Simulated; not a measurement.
# Molecular dynamics of Cu3P4O16

input.yaml

```yaml
accuracy: low
crystal:
  lattice:
    - [5.475212, 0.0, 0.0]
    - [0.0, 5.475212, 0.0]
    - [0.0, 0.0, 10.605194]
  atoms:
    - { symbol: Cu, position: [0.0, 0.0, 0.0] }
    - { symbol: P, position: [0.0, 0.5, 0.125] }
    - { symbol: O, position: [0.3597765, 0.8045755, 0.2943538] }
    - { symbol: O, position: [0.1954245, 0.3597765, 0.2056462] }
    - { symbol: O, position: [0.1402235, 0.6954245, 0.0443538] }
    - { symbol: O, position: [0.3045755, 0.1402235, 0.9556462] }
    - { symbol: Cu, position: [0.0, 0.0, 0.5] }
    - { symbol: P, position: [0.0, 0.5, 0.625] }
    - { symbol: O, position: [0.3597765, 0.8045755, 0.7943538] }
    - { symbol: O, position: [0.1954245, 0.3597765, 0.7056462] }
    - { symbol: O, position: [0.1402235, 0.6954245, 0.5443538] }
    - { symbol: O, position: [0.3045755, 0.1402235, 0.4556462] }
    - { symbol: Cu, position: [0.5, 0.5, 0.25] }
    - { symbol: P, position: [0.5, 0.0, 0.375] }
    - { symbol: O, position: [0.8597765, 0.3045755, 0.5443538] }
    - { symbol: O, position: [0.6954245, 0.8597765, 0.4556462] }
    - { symbol: O, position: [0.6402235, 0.1954245, 0.2943538] }
    - { symbol: O, position: [0.8045755, 0.6402235, 0.2056462] }
    - { symbol: P, position: [0.5, 0.0, 0.875] }
    - { symbol: O, position: [0.8597765, 0.3045755, 0.0443538] }
    - { symbol: O, position: [0.6954245, 0.8597765, 0.9556462] }
    - { symbol: O, position: [0.6402235, 0.1954245, 0.7943538] }
    - { symbol: O, position: [0.8045755, 0.6402235, 0.7056462] }
basis:
  ecutwfc: 420.0
kpoints:
  mp_grid: { grid: [2, 2, 1] }
hamiltonian:
  xc: pbe
scf:
  occupations: { method: fermi_dirac, width: 0.05 }
  lower_state_search: "off"
md:
  timestep: 1.5
  n_steps: 140
  ensemble: nvt_langevin
  temperature: 1200.0
  initial_velocities: maxwell_boltzmann
  seed: 127339
  friction: 0.01
```

Command:

```bash
$ dft run input.yaml --threads 1 --pin off --max-ram 3072MiB --backend cpu --events-out ev --progress --plain --runs-dir out
```

It starts from an unrelaxed structure (largest force component 1.72 eV/Å).

Output, in part (step lines):

```
md step     0: t =     0.00 fs  T =  1147.8 K  F+E_penalty+E_count = -31964.84193754 eV  E_kin = 3.412464 eV  (12 SCF iters)
md step     1: t =     1.50 fs  T =  1091.8 K  F+E_penalty+E_count = -31964.78764194 eV  E_kin = 3.245814 eV  (13 SCF iters)
md step     2: t =     3.00 fs  T =  1008.7 K  F+E_penalty+E_count = -31964.61529888 eV  E_kin = 2.998704 eV  (13 SCF iters)
md step     3: t =     4.50 fs  T =   980.3 K  F+E_penalty+E_count = -31964.36071971 eV  E_kin = 2.914479 eV  (13 SCF iters)
md step     4: t =     6.00 fs  T =   800.3 K  F+E_penalty+E_count = -31964.08508103 eV  E_kin = 2.379183 eV  (13 SCF iters)
md step     5: t =     7.50 fs  T =   794.4 K  F+E_penalty+E_count = -31963.87582938 eV  E_kin = 2.361821 eV  (11 SCF iters)
md step     6: t =     9.00 fs  T =   744.5 K  F+E_penalty+E_count = -31963.74786875 eV  E_kin = 2.213284 eV  (11 SCF iters)
md step     7: t =    10.50 fs  T =   792.9 K  F+E_penalty+E_count = -31963.66700912 eV  E_kin = 2.357151 eV  (12 SCF iters)
[... lines left out ...]
md step   140: t =   210.00 fs  T =  1177.1 K  F+E_penalty+E_count = -31962.67516628 eV  E_kin = 3.499621 eV  (14 SCF iters)
```

The steps, from the saved trajectory:

```json
{"time (fs)": "0.0", "T (K)": "1148", "potential energy less start (eV)": "0.000"}
{"time (fs)": "6.0", "T (K)": "800", "potential energy less start (eV)": "0.757"}
{"time (fs)": "12.0", "T (K)": "884", "potential energy less start (eV)": "1.234"}
{"time (fs)": "18.0", "T (K)": "868", "potential energy less start (eV)": "1.311"}
{"time (fs)": "24.0", "T (K)": "853", "potential energy less start (eV)": "1.782"}
{"time (fs)": "30.0", "T (K)": "959", "potential energy less start (eV)": "1.781"}
{"time (fs)": "36.0", "T (K)": "936", "potential energy less start (eV)": "1.634"}
{"time (fs)": "42.0", "T (K)": "573", "potential energy less start (eV)": "2.513"}
{"time (fs)": "48.0", "T (K)": "561", "potential energy less start (eV)": "2.443"}
{"time (fs)": "54.0", "T (K)": "886", "potential energy less start (eV)": "1.949"}
{"time (fs)": "60.0", "T (K)": "866", "potential energy less start (eV)": "2.456"}
{"time (fs)": "66.0", "T (K)": "886", "potential energy less start (eV)": "2.376"}
{"time (fs)": "72.0", "T (K)": "917", "potential energy less start (eV)": "2.337"}
{"time (fs)": "78.0", "T (K)": "687", "potential energy less start (eV)": "2.875"}
{"time (fs)": "84.0", "T (K)": "774", "potential energy less start (eV)": "2.946"}
{"time (fs)": "90.0", "T (K)": "925", "potential energy less start (eV)": "2.548"}
{"time (fs)": "96.0", "T (K)": "750", "potential energy less start (eV)": "3.097"}
{"time (fs)": "102.0", "T (K)": "1046", "potential energy less start (eV)": "2.601"}
{"time (fs)": "108.0", "T (K)": "1138", "potential energy less start (eV)": "2.260"}
{"time (fs)": "114.0", "T (K)": "867", "potential energy less start (eV)": "2.621"}
{"time (fs)": "120.0", "T (K)": "1081", "potential energy less start (eV)": "2.200"}
{"time (fs)": "126.0", "T (K)": "1314", "potential energy less start (eV)": "1.858"}
{"time (fs)": "132.0", "T (K)": "1385", "potential energy less start (eV)": "1.962"}
{"time (fs)": "138.0", "T (K)": "1312", "potential energy less start (eV)": "2.166"}
{"time (fs)": "144.0", "T (K)": "1294", "potential energy less start (eV)": "2.267"}
{"time (fs)": "150.0", "T (K)": "1186", "potential energy less start (eV)": "2.440"}
{"time (fs)": "156.0", "T (K)": "1253", "potential energy less start (eV)": "2.485"}
{"time (fs)": "162.0", "T (K)": "1045", "potential energy less start (eV)": "2.620"}
{"time (fs)": "168.0", "T (K)": "1339", "potential energy less start (eV)": "2.184"}
{"time (fs)": "174.0", "T (K)": "1079", "potential energy less start (eV)": "2.464"}
{"time (fs)": "180.0", "T (K)": "907", "potential energy less start (eV)": "2.531"}
{"time (fs)": "186.0", "T (K)": "990", "potential energy less start (eV)": "2.251"}
{"time (fs)": "192.0", "T (K)": "971", "potential energy less start (eV)": "2.735"}
{"time (fs)": "198.0", "T (K)": "910", "potential energy less start (eV)": "2.701"}
{"time (fs)": "204.0", "T (K)": "1248", "potential energy less start (eV)": "1.898"}
{"time (fs)": "210.0", "T (K)": "1177", "potential energy less start (eV)": "2.167"}
```

All steps were run. A run of 0.21 ps of so small a system gives no equilibrium averages. Limits of this set-up: coarse k mesh, odd electron count without spin, low accuracy level.

Mean squared displacements from the first frame to the last, about the centre of mass: Cu 0.17 Å², P 0.11 Å², O 0.43 Å².

Last frame:

```xyz
23
Lattice="5.4752 0.0000 0.0000 0.0000 5.4752 0.0000 0.0000 0.0000 10.6052" Properties=species:S:1:pos:R:3
Cu -0.055 0.025 0.263
P 0.004 2.631 1.155
O 2.212 4.226 2.949
O 1.215 1.944 1.887
O 0.597 3.807 0.215
O 1.650 0.685 10.052
Cu 0.163 0.283 5.656
P -0.310 2.526 6.992
O 2.251 3.829 9.077
O 0.501 1.360 7.477
O 0.438 3.958 7.027
O 1.889 0.309 4.841
Cu 2.850 2.617 2.311
P 3.039 -0.238 3.947
O 4.957 2.004 5.522
O 4.141 4.754 4.870
O 3.550 0.840 2.930
O 4.503 3.246 2.200
P 2.671 -0.337 9.585
O 4.744 1.793 0.248
O 3.748 4.798 10.684
O 3.315 0.021 8.169
O 3.913 2.325 7.953
```

Time of the run: 24 min on 1 thread of Intel(R) Xeon(R) Processor @ 2.70GHz, with other jobs on the host, peak memory 0.78 GiB.
